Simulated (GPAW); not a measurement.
# InCuO3 (R3m) in GPAW: reference runs

Reference runs on InCuO3: the cell as given.

All numbers are computed with GPAW 26.7.0; they aren't measurements. Logs are shortened: lines on timing, memory, paths and dates and some standing lists are left out, and cuts for length are marked. The log counts tension as positive stress, the text compression.

## Step 1: Starting point

It takes space group R3m (No. 160, trigonal). Conventional cell: a = 3.447 Å, b = 3.447 Å, c = 17.122 Å, α = 90.00°, β = 90.00°, γ = 120.00°. In (site symmetry 3m) is surrounded by 6 O at 2.18 to 2.26 Å. Cu (site symmetry 3m) has 5 O at 1.86 to 1.99 Å as nearest neighbours. O (site symmetry 3m) is surrounded by 3 Cu at 1.99 Å. Around O (site symmetry 3m) lie 1 Cu at 1.88 Å. Around O (site symmetry 3m) lie 1 Cu at 1.86 Å.

The cell comes from a database or a generator and needn't be the stable form of this composition.

## Step 2: Single point, PBEsol

File run.py:

```python
from ase import Atoms
from ase.dft.bandgap import bandgap
from ase.io import write
from ase.units import Bohr, GPa
from gpaw import GPAW, PW, setup_paths
from gpaw.elf import elf_from_dft_calculation

setup_paths.insert(0, '.')

atoms = Atoms(['In', 'Cu', 'O', 'O', 'O'],
              cell=[[1.7236670375, 0.9951596281, 5.707186773],
                    [-1.7236670375, 0.9951596281, 5.707186773],
                    [0.0, -1.9903192562, 5.707186773]],
              scaled_positions=[[0.497831, 0.497831, 0.497831],
                                [0.003053, 0.003053, 0.003053],
                                [0.343328, 0.343328, 0.343328],
                                [0.893412, 0.893412, 0.893412],
                                [0.11191, 0.11191, 0.11191]],
              pbc=True)

calc = GPAW(mode=PW(800),
            xc='PBEsol',
            kpts={'size': (9, 9, 9), 'gamma': True},
            occupations={'name': 'fermi-dirac', 'width': 0.05},
            nbands=37,
            convergence={'density': 1e-05, 'energy': 1e-05},
            maxiter=150,
            txt='gpaw.txt')
atoms.calc = calc
energy = atoms.get_potential_energy()
forces = atoms.get_forces()
stress = atoms.get_stress()
calc.write('gs.gpw')
write('result.traj', atoms)
print(f'Energy: {energy:.6f} eV')
print('Forces (eV/A):')
print(forces.round(4))
print('Stress (GPa):', (stress / GPa).round(3))
print('Fermi level:', round(calc.get_fermi_level(), 4), 'eV')
print(f'Gap: {bandgap(calc)[0]:.4f} eV, direct: {bandgap(calc, direct=True)[0]:.4f} eV')

# fields on the real-space grid
write('density.cube', atoms, data=calc.get_pseudo_density() * Bohr**3)
write('potential.cube', atoms, data=calc.get_electrostatic_potential())
write('elf.cube', atoms, data=elf_from_dft_calculation(calc).data)
```

Potentials or basis: PAW data sets generated in the run's folder for this functional, pw.

Started as:

```console
$ gpaw-setup -f PBEsol Cu In O
$ OMP_NUM_THREADS=1 python run.py
```

gpaw.txt:

```text
__  _  _
 | _ |_)|_||  |
 |__||  | ||/\| - 26.7.0

Input parameters:
  mode=PW(ecut=800.0),
  convergence={'density': 1e-05, 'energy': 1e-05},
  kpts=MonkhorstPack(size=(9, 9, 9), gamma=True),
  maxiter=150,
  nbands=37,
  occupations=Occupations(name='fermi-dirac', width=0.05),
  xc=XC(name='PBEsol')

Diagonalizing LCAO Hamiltonian
Converting LCAO to pw mode

       O

       In

       O

       O

       Cu

Atoms  # Å, Bohr magnetons
|   | symbol |         x |         y |         z |    initial magnetic moments |
|---|--------|-----------|-----------|-----------|-----------------------------|
| 0 |     In | -0.000000 |  0.000000 |  8.523643 | ( 0.0000,  0.0000,  0.0000) |
| 1 |     Cu |  0.000000 |  0.000000 |  0.052272 | ( 0.0000,  0.0000,  0.0000) |
| 2 |      O |  0.000000 |  0.000000 |  5.878311 | ( 0.0000,  0.0000,  0.0000) |
| 3 |      O | -0.000000 | -0.000000 | 15.296607 | ( 0.0000,  0.0000,  0.0000) |
| 4 |      O |  0.000000 |  0.000000 |  1.916074 | ( 0.0000,  0.0000,  0.0000) |

Unit cell  # Å
| periodic |         x |         y |        z |  lengths |    angles |
|----------|-----------|-----------|----------|----------|-----------|
|      yes |  1.723667 |  0.995160 | 5.707187 | 6.044283 | 33.138397 |
|      yes | -1.723667 |  0.995160 | 5.707187 | 6.044283 | 33.138397 |
|      yes |  0.000000 | -1.990319 | 5.707187 | 6.044283 | 33.138397 |

Number of symmetries: 6
Symmetry operations  # r_c * U_cc + t_c -> r_c
|   | kind |            matrix            |
|---|------|------------------------------|
| 0 |  E   |  1, 0, 0,  0, 1, 0,  0, 0, 1 |
| 1 |  σ   |  1, 0, 0,  0, 0, 1,  0, 1, 0 |
| 2 |  σ   |  0, 1, 0,  1, 0, 0,  0, 0, 1 |
| 3 |  C3  |  0, 1, 0,  0, 0, 1,  1, 0, 0 |
| 4 |  C3  |  0, 0, 1,  1, 0, 0,  0, 1, 0 |
| 5 |  σ   |  0, 0, 1,  0, 1, 0,  1, 0, 0 |

BZ-sampling:
  Number of BZ points: 729
  Number of IBZ points: 85

  Monkhorst-Pack size: [9, 9, 9]
  Monkhorst-Pack shift: [0, 0, 0]

K-points  # in reciprocal-cell coordinates
|     |                                coordinates |     weight |
|-----|--------------------------------------------|------------|
|   0 | (  0.00000000,   0.00000000,   0.00000000) | 0.00137174 |
|   1 | (  0.11111111,   0.00000000,  -0.11111111) | 0.00823045 |
|   2 | (  0.11111111,   0.00000000,   0.00000000) | 0.00823045 |
|   3 | (  0.11111111,   0.11111111,  -0.11111111) | 0.00823045 |
|   4 | (  0.11111111,   0.11111111,   0.00000000) | 0.00823045 |
|   5 | (  0.11111111,   0.11111111,   0.11111111) | 0.00274348 |
|   6 | (  0.22222222,  -0.11111111,  -0.11111111) | 0.00823045 |
|   7 | (  0.22222222,   0.00000000,  -0.22222222) | 0.00823045 |
|   8 | (  0.22222222,   0.00000000,  -0.11111111) | 0.01646091 |
|   9 | (  0.22222222,   0.00000000,   0.00000000) | 0.00823045 |
| ... |                                            |            |
|  84 | (  0.44444444,   0.44444444,   0.44444444) | 0.00274348 |

Plane wave coefficients: 3036
Cutoff: 800.0 eV

Spin-components: 1 (collinear spins)
Bands:           37
Projectors:      27
Spin-degeneracy: 2
Datatype:        complex128

Parallelization:
  kpt:    1
  domain: 1
  band:   1

Density:
  Valence electrons: 42.0
  Components: 1
  Grid points: [40 40 40]
  Charge: 0.0  # |e|

Potential:
  Grid points: [40 40 40]

species:
  In:
    name:    Indium
    Z:       49.0
    valence: 13
    core:    36
    charge:  0.0  # [|e|]
    compensation charges:
      type: gauss
      rc: 0.36  # [Å]
      lmax: 2
    cutoffs:
      filter: 2.09  # [Å]
      core: 2.48  # [Å]
    projectors
    | kind |    occ | energy [eV] | rcut [Å] |
    |------|--------|-------------|----------|
    |   5s |  2.000 |      -8.248 |    1.185 |
    |   5p |  1.000 |      -2.521 |    1.244 |
    |   4d | 10.000 |     -18.596 |    1.148 |
    |    s |        |      18.964 |    1.185 |
    |    p |        |      24.691 |    1.244 |
    |    d |        |       8.615 |    1.148 |

    Using partial waves for In as LCAO basis

  Cu:
    name:    Copper
    Z:       29.0
    valence: 11
    core:    18
    charge:  0.0  # [|e|]
    compensation charges:
      type: gauss
      rc: 0.33  # [Å]
      lmax: 2
    cutoffs:
      filter: 2.06  # [Å]
      core: 2.43  # [Å]
    projectors
    | kind |    occ | energy [eV] | rcut [Å] |
    |------|--------|-------------|----------|
    |   4s |  1.000 |      -4.607 |    1.164 |
    |   4p |  0.000 |      -0.637 |    1.164 |
    |   3d | 10.000 |      -5.060 |    1.058 |
    |    s |        |      22.604 |    1.164 |
    |    p |        |      26.574 |    1.164 |
    |    d |        |      22.151 |    1.058 |

    Using partial waves for Cu as LCAO basis

  O:
    name:    Oxygen
    Z:       8.0
    valence: 6
    core:    2
    charge:  0.0  # [|e|]
    compensation charges:
      type: gauss
      rc: 0.21  # [Å]
      lmax: 2
    cutoffs:
      filter: 1.17  # [Å]
      core: 0.83  # [Å]
    projectors
    | kind |    occ | energy [eV] | rcut [Å] |
    |------|--------|-------------|----------|
    |   2s |  2.000 |     -23.808 |    0.688 |
    |   2p |  4.000 |      -8.972 |    0.598 |
    |    s |        |       3.404 |    0.688 |
    |    p |        |      18.239 |    0.598 |
    |    d |        |       0.000 |    0.619 |

    Using partial waves for O as LCAO basis

Reference energy: -210988.990522  # eV

eigensolver:
  PPCG
  Converge bands: occupied
  niter=2

density mixing:
  MSR1-Mixer
  Pratt-step length: 0.05
  Maximum mixing coefficient: 0.75
  Old densities: 10
  SVD Regularization: 0.005
  Good broyden scale: 1.0
  Trust region scale: 1.0
  Backstep threshold: 4.0
  History deletion threshold: 6.0
  Fourier metric: weight=20.0, sigma=0.015

occupation numbers:
  Fermi-Dirac:
    width: 0.0500  # eV

poisson solver:
  ecut: 6400.0  # eV

xc functional:
  name: PBEsol with 2 nearest neighbor stencil

convergence criteria:
- Maximum integral of absolute [dens]ity change: 1e-05 electrons / valence electron
- Maximum [total energy] change in last 3 cyles: 1e-05 eV / valence electron
- Maximum integral of absolute [eigenst]ate change: 4e-08 eV^2 / valence electron
maximum number of iterations: 150

SCF iterations
|iter     | |      energy | eigst |  dens |
|---------|-|-------------|-------|-------|
|iter:   1| |  -37.291115 | +0.28 |       |
|iter:   2| |  -33.087442 | -1.41 | -0.83 |
|iter:   3| |  -29.050316 | -1.27 | -0.93 |
|iter:   4| |  -28.742464 | -2.09 | -1.30 |
|iter:   5| |  -28.681702 | -3.53 | -1.54 |
|iter:   6| |  -28.660749 | -3.35 | -1.78 |
|iter:   7| |  -28.660380 | -4.94 | -2.74 |
|iter:   8| |  -28.660401c| -5.46 | -3.08 |
|iter:   9| |  -28.660359c| -5.71 | -3.45 |
|iter:  10| |  -28.660361c| -6.86 | -3.82 |
|iter:  11| |  -28.660360c| -8.00c| -4.42 |
|iter:  12| |  -28.660361c| -8.13c| -4.93 |
|iter:  13| |  -28.660360c| -8.19c| -5.34c|

Converged in 13 steps
Energy contributions relative to reference atoms: (reference = -210988.990522)

Energy contributions:
  Kinetic:          19.731368
  Coulomb:         -22.807528
  Zero:              0.787130
  External:          0.000000
  Xc:              -26.363599
  Entropy:          -0.015462
  Spinorbit:         0.000000
  ----------------------------
  Free energy:     -28.668092
  Extrapolated:    -28.660360

dipole moment: (-0.000000, -0.000000, -36.493204)  # |e|*Ang

Fermi level: 5.660
Eigenvalues  # (at kpt = [0.000, 0.000, 0.000])
| band index |      eig [eV] | occ [0-2] |
|------------|---------------|-----------|
|          0 |       -13.476 |     2.000 |
|        ... |               |           |
|         12 |         2.010 |     2.000 |
|         13 |         2.010 |     2.000 |
|         14 |         2.961 |     2.000 |
|         15 |         2.961 |     2.000 |
|         16 |         3.835 |     2.000 |
|         17 |         4.314 |     2.000 |
[... 8 lines left out ...]
|         26 |        15.804 |     0.000 |
|         27 |        18.517 |     0.000 |
|        ... |               |           |
|         36 |        25.822 |     0.000 |

No gap
No difference between direct/indirect transitions

Forces  # eV/Ang
|       x |        y |        z |
|---------|----------|----------|
| 0.00000 |  0.00000 | -0.03869 |  # In   0
| 0.00000 |  0.00000 | -0.08585 |  # Cu   1
| 0.00000 | -0.00000 |  0.04037 |  # O    2
| 0.00000 | -0.00000 | -0.17253 |  # O    3
| 0.00000 | -0.00000 |  0.25673 |  # O    4

Stress tensor  # eV/Ang^3
|         x |         y |         z |
|-----------|-----------|-----------|
|  0.040163 |  0.000000 |  0.000000 |
| -0.000000 |  0.040163 | -0.000000 |
|  0.000000 | -0.000000 |  0.032372 |

# Writing to gs.gpw (mode='')
```

It took 6.8 min on 1 thread of Arm Neoverse V2, shared host; peak memory 0.46 GiB.

What came out:

```
Free energy            : -28.6681 eV
Pressure               : -6.0 GPa
Largest force          : 0.257 eV/Å
Band gap on the k mesh : none (metal or under the smearing width)
```

Forces on the atoms (eV/Å):
```
In   0.000  0.000 -0.039
Cu   0.000  0.000 -0.086
O    0.000  0.000  0.040
O    0.000  0.000 -0.173
O    0.000  0.000  0.257
```

Levels at points of the mesh, in eV from the Fermi level:
```
           k point  band 18  band 19  band 20  band 21  band 22  band 23  band 24  band 25
(0.00, 0.00, 0.00)    -1.35    -1.35    -1.07     0.25     0.25     1.09     5.71     6.70
```

Caveat: with this Cu data set, volumes or pressures lay over 1.5 % or 2 GPa off other programs in two to four cells of ten; the run has no spin polarisation; semilocal functionals often make such compounds metallic where correlation or magnetic order opens a gap, which also shifts bond lengths; the program warned that so skewed a cell can give wrong results. With open d or f shells a metallic result of PBEsol can be an artefact of self-interaction; +U or a hybrid may open a gap.
